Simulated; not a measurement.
# NiO (Fm-3m): magnetic orders compared, part 2 of 4

Which of a few magnetic orders of NiO (Fm-3m) is lowest at one geometry?

DFT PBE+U (U_eff = 6.2 eV on Ni 3d), scalar-relativistic, plane waves, PAW.

### 3 Antiferromagnetic, propagation vector (1, 0, 0)

File input.yaml:

```yaml
crystal:
  lattice:
    - [0.0, 2.0859016414, -2.0859016414]
    - [0.0, 2.0859016414, 2.0859016414]
    - [4.1718032828, 0.0, 0.0]
  atoms:
    - { symbol: Ni, position: [0.0, 0.0, 0.0], spin: 2.0 }
    - { symbol: O, position: [0.0, 1.0, 0.5] }
    - { symbol: Ni, position: [0.5, 0.5, 0.5], spin: -2.0 }
    - { symbol: O, position: [0.5, 1.5, 1.0] }
basis:
  ecutwfc: 420
  ecutrho_ratio: 4
kpoints:
  mp_grid: { grid: [8, 8, 6] }
hamiltonian:
  xc: pbe
  hubbard: { sites: [{ species: Ni, l: d, u_eff: 6.2 }] }
scf:
  occupations: { method: gaussian, width: 0.05 }
  lower_state_search: "off"
output:
  forces: true
  stress: true
  eigenvalues: true
  populations: true
  hubbard: { sites: [{ species: Ni, l: d }] }
magnetization:
  spin_polarized: true
checkpoint:
  read: start.run
  write: ck
  compress: false
  write_wavefunctions: false
  write_every: 100000
```

start.run holds the state that an earlier run reached from these same starting moments.

The run is started by

```bash
$ dft run input.yaml --threads 4 --pin off --max-ram 10240MiB --backend cpu --events-out ev --progress --plain --runs-dir out
```

Log:

```text
Warning: RAYON_NUM_THREADS=4 ignored (pool sized by the plan → 4); use --threads N
Ni: projections on atomic orbitals take those of the free atom [Ne] 3s2 3p6 3d8 4s2, of charge +0.00 (hamiltonian.pseudopotentials.projection_atoms); the dataset's partial waves leave at most 1.6e-6 of an orbital's norm unspanned inside its sphere
O: projections on atomic orbitals take those of the free atom [He] 2s2 2p4, of charge +0.00 (hamiltonian.pseudopotentials.projection_atoms); the dataset's partial waves leave at most 1.9e-8 of an orbital's norm unspanned inside its sphere
Engine: dft, aarch64-unknown-linux-gnu
Pseudopotentials: kind: paw
Pseudopotential: Ni, paw, valence charge 18, recommended cutoff 420 eV (normal), Ni.paw
Pseudopotential: O, paw, valence charge 6, recommended cutoff 420 eV (normal), O.paw
Functional definition: PBE
  parameter kappa = 0.804
  parameter beta = 0.06672455060314922
  exchange = pbe_x(kappa = kappa, mu = beta*pi^2/3)
  correlation = pbe_c(beta = beta)
Crystal: 4 atoms, lattice volume = 36.303 Å³
Basis set: ecut = 420 eV, 681 PW (Γ), exchange–correlation on 40×40×60 points (8 copies of the dense FFT grid, shifted against one another)
Bands: 32, of which v1, the nominal top of the filled ones, is band 24 counted from 1 (23 counted from 0)
Symmetry: 16 space group operations
Space group: P4/mmm (ITA 123), of the structure as read, at distance tolerance 3.3e-5 Å
Magnetic group: BNS 123.350 (UNI 1010), of the structure as read, at distance tolerance 3.3e-5 Å
k-points: 60 of 384
Non-local potential: Ni, projectors of the file, l = 0: 3, l = 1: 2, l = 2: 3, l = 3: 1
Non-local potential: O, projectors of the file, l = 0: 2, l = 1: 2, l = 2: 1
PAW form: soft (Blöchl's): semilocal exchange-correlation on the pseudo side does not see the compensation charge
PAW one-centre angular grid: Ni, 590 points (default); XC on 64 Gauss nodes
PAW one-centre angular grid: O, 110 points (default); XC on 64 Gauss nodes
Initial density: read from a saved state, or passed on in memory by an earlier SCF of this step, an earlier step, the calling program or the single point that the run made first
Stability of the state it starts from, as read at its close in the collinear treatment: not read negative (Ritz values of 1 − χ₀K, real part plus size of imaginary part, from 0.87 to 0.94, by its mixing steps under the symmetry group of the SCF that read it); its run was given moments
Starting moments: Σ|m| = 4 μB on 2 of 4 sites; this step starts from the density that it was given
Initial wavefunctions: pseudopotential atomic-orbital guess
Functional: x = pbe(κ = 0.804, μ = 0.2195149727645171), c = pbe(β = 0.06672455060314922)
the translation (0.5, 0.5, 0.5) carries every atom to within crystal.symmetry.tolerance of an atom of its element with the starting moment reversed, but both spin channels are solved: the run starts from a saved state that isn't shown to keep it, or this solve from the single point that its walk made first
iter 1 solved again at ethr=7.21e-9 eV; its pass at ethr=3.10e-3 eV (dr2=3.46e-6 eV) is discarded
SCF iter   1: F=—  HF=-12809.327513 eV  |F-HF|=—  |Δ(HF+E_count)|=         —  Δρ=7.67e-5 (↑7.67e-5 ↓7.67e-5)  dr2=5.08e-6  dr2_m=7.09e-7  M=0.000 μB ∫|m|=3.809 μB  β_m=0.30  ethr=7.21e-9  ⟨swp⟩=3.8  Hψ=25801  notcnv=0
preconditioner: auto → none  [insulator: Δε(μ)=2.321 eV  Ē_g=15.101 eV  σ=0.050 eV  W_gap=1.00  n_scr=14 (ndim 8)  ℏωp=34.9 eV  f_vac=0.000  D(μ)=0.00/eV (n_scr^D=0)  ε∞_Penn≈6.3]
SCF iter   2: F=—  HF=-12809.327512 eV  |F-HF|=—  |Δ(HF+E_count)|=   8.85e-7  Δρ=4.25e-5 (↑4.25e-5 ↓4.25e-5)  dr2=3.02e-7  dr2_m=3.83e-7  M=0.000 μB ∫|m|=3.809 μB  β_m=0.32  ethr=7.21e-9  ⟨swp⟩=2.0  Hψ=5663  notcnv=0
SCF iter   3: F=—  HF=-12809.327513 eV  |F-HF|=—  |Δ(HF+E_count)|=   1.22e-7  Δρ=2.98e-5 (↑2.98e-5 ↓2.98e-5)  dr2=9.19e-8  dr2_m=2.33e-7  M=0.000 μB ∫|m|=3.809 μB  β_m=0.54  ethr=2.08e-10  ⟨swp⟩=5.4  Hψ=16103  notcnv=0
SCF iter   4: F=-12809.327513 eV  HF=-12809.327513 eV  |F-HF|=3.79e-8  |Δ(HF+E_count)|=   2.42e-7  Δρ=1.16e-5 (↑1.16e-5 ↓1.16e-5)  dr2=4.30e-8  dr2_m=2.45e-8  M=0.000 μB ∫|m|=3.809 μB  ethr=1.91e-10  ⟨swp⟩=5.0  Hψ=15268  notcnv=0
SCF 1 converged in 4 iterations: F = -12809.327513 eV  dr2 = 4.30e-8
SCF converged after 4 iterations
Magnetization: 0.0000 μB (24.0000 up, 24.0000 down)
Absolute magnetization: 3.8163 μB (∫|ρ↑−ρ↓|, with the PAW one-centre terms)
Spin contamination: 2.0018 ħ² per cell (⟨S²⟩ above its minimum at these occupations)
Per-site moments (μB) at R_I (Å): [(1.7273250947741432, 0.8604344270775), (-0.06940430217387097, 0.8604344270775), (-1.7273250874488266, 0.8604344270775), (0.0694042959940303, 0.8604344270775)]
Free energy (F): -12809.327513 eV
Harris-Foulkes:  -12809.327513 eV  (|F-HF|=3.79e-8)
Internal energy: -12809.327513 eV  (E = F + TS)
E sigma→0 (E₀):  -12809.327513 eV
Fermi energy:    15.100270 eV
--- Per-component energies (eV) ---
  E_band       = -712.632395
  E_kinetic    = 900.802298
  E_local      = -7960.336954  (includes V_loc(G=0)·N_el)
  E_nonlocal   = 1379.777437
  E_hartree    = 3269.051574
  E_xc         = -312.626278
  E_vxc        = -401.035434  (∫ρ·V_xc dr)
  E_hubbard    = 1.494835  (on-site DFT+U / exact-exchange correction)
  E_vhub       = -48.104625  (the Hubbard potential's part of the band-sum identity)
  E_paw        = -3577.899015  (= ΣΔE_a)
  E_vpaw       = -1121.868200  (= ΣTr[D̂ρ^β])
  E_aug_tail   = 0.006411  (compensation charges beyond the density's cutoff)
  E_ewald      = -6509.597820
  E_smearing   = -0.000000  (= −TS)
  E_closure    = -0.000000  (closes the sum)
  Σ components = -12809.327513   (vs F -12809.327513, Δ=0.00e0)
--- Forces (eV/Å), atoms counted from 1 ---
  atom   1  Ni     0.00000000     0.00000000     0.00000000
  atom   2  O      0.00000000     0.00000000     0.00000000
  atom   3  Ni     0.00000000     0.00000000    -0.00000000
  atom   4  O      0.00000000    -0.00000000    -0.00000000
  max |Σ_I F_I| component: 6.31e-30 eV/Å
--- Stress (GPa, compression-positive) ---
       14.450775       0.000000       0.000000
        0.000000      14.524542       0.000000
        0.000000      -0.000000      14.524542
  P = ⅓ Tr σ = 14.5000 GPa (145.000 kbar)
--- Band table (eV; the first three rows and the last of 120) ---
  k-point 0 ↑: bands = ["-90.7790", "-88.5260", "-51.1521", "-51.1420", "-51.1420", "-48.9520", "-48.9423", "-48.9423", "-5.2800", "-3.8277", "7.5636", "7.5765", "8.0016", "8.0306", "8.4130", "8.4130", "8.8489", "9.8558", "9.8558", "10.8211", "10.8211", "12.2450", "12.2541", "12.2541", "16.2675", "16.2955", "16.5044", "20.7399", "25.5317", "26.6550", "31.3939", "31.3939"]
  k-point 1 ↑: bands = ["-90.7790", "-88.5259", "-51.1522", "-51.1420", "-51.1420", "-48.9521", "-48.9423", "-48.9423", "-5.1705", "-3.8986", "7.1271", "7.5642", "7.6113", "8.3906", "8.3906", "8.7695", "8.8112", "9.6166", "9.6166", "11.1341", "11.1341", "11.7910", "12.2618", "12.2618", "16.2661", "16.5462", "17.1751", "20.9808", "25.4786", "26.7924", "30.6690", "31.2865"]
  k-point 2 ↑: bands = ["-90.7791", "-88.5258", "-51.1522", "-51.1421", "-51.1421", "-48.9524", "-48.9424", "-48.9424", "-4.8802", "-4.1122", "6.4605", "7.5655", "7.6885", "8.3488", "8.3488", "8.7282", "9.0529", "9.3079", "9.3079", "11.2782", "11.6408", "11.6408", "12.2250", "12.2250", "16.2633", "16.6775", "18.8203", "21.2469", "25.8496", "27.2165", "29.1197", "30.7653"]
  k-point 59 ↓: bands = ["-90.7772", "-88.5239", "-51.1558", "-51.1558", "-51.1497", "-48.9580", "-48.9580", "-48.9502", "-3.9485", "-3.4100", "6.5161", "7.3067", "7.3067", "7.7606", "7.7606", "8.4648", "9.0861", "9.8341", "10.1821", "10.5360", "10.5360", "10.8829", "10.8829", "11.7388", "16.7908", "17.3003", "22.9789", "23.5836", "25.4123", "25.4123", "25.5070", "25.5070"]
Occupation matrices written to <dir>
--- Löwdin populations: 4 sites ---
  site symbol       q [e]    m [muB]
     0     Ni     16.7785     1.7361
     1      O      7.0988    -0.0907
     2     Ni     16.7785    -1.7361
     3      O      7.0988     0.0907
  spilling = 0.005112 (of n_electrons = 48.000000)
--- Occupation matrices: 2 shells (run DFT+U table (all-electron-ortho-atomic); ε = 5.76e-3) ---
  Ni0 d_3D: site group Oh (m-3m); on the run's cell D4h (4/mmm)
  Ni0 d_3D up     Tr n = 4.9909  λ = 0.997 0.997 0.999 0.999 0.999  [5× z2 0.20 (T2g 0.60) T2g(0.60)/Eg(0.40)]
  Ni0 d_3D dn     Tr n = 3.2501  λ = 0.128 0.130 0.997 0.998 0.998  [2× z2 0.50 (Eg 1.00) Eg(1.00)/A1g(0.50) | 3× xz 0.33 (T2g 1.00) T2g(1.00)/Eg(0.67)]
  Ni2 d_3D: site group Oh (m-3m); on the run's cell D4h (4/mmm)
  Ni2 d_3D up     Tr n = 3.2501  λ = 0.128 0.130 0.997 0.998 0.998  [2× z2 0.50 (Eg 1.00) Eg(1.00)/A1g(0.50) | 3× xz 0.33 (T2g 1.00) T2g(1.00)/Eg(0.67)]
  Ni2 d_3D dn     Tr n = 4.9909  λ = 0.997 0.997 0.999 0.999 0.999  [5× z2 0.20 (T2g 0.60) T2g(0.60)/Eg(0.40)]
  Tr n, λ and their labels are of the run-group-symmetrised matrices; stabiliser: 32 of 64 elements of G0×{1,Θ} (closed), max defect 1.1e-8 at τ = 1.2e-3
```

Run time: 4.2 s. Hardware: 4 threads of Arm Neoverse N1, shared host; peak memory 0.45 GiB.

In short: volume 9.076 Å³/atom, pressure 14.50 GPa, mesh gap 2.32 eV, moments in the atoms' spheres Ni 1.73, -1.73; O -0.07, 0.07 μB.

In this order, neighbours among magnetic atoms: 4 of 12 parallel, 6 of 6 parallel (shell by shell, nearest first).

(Part 2 of 4 ends here.)
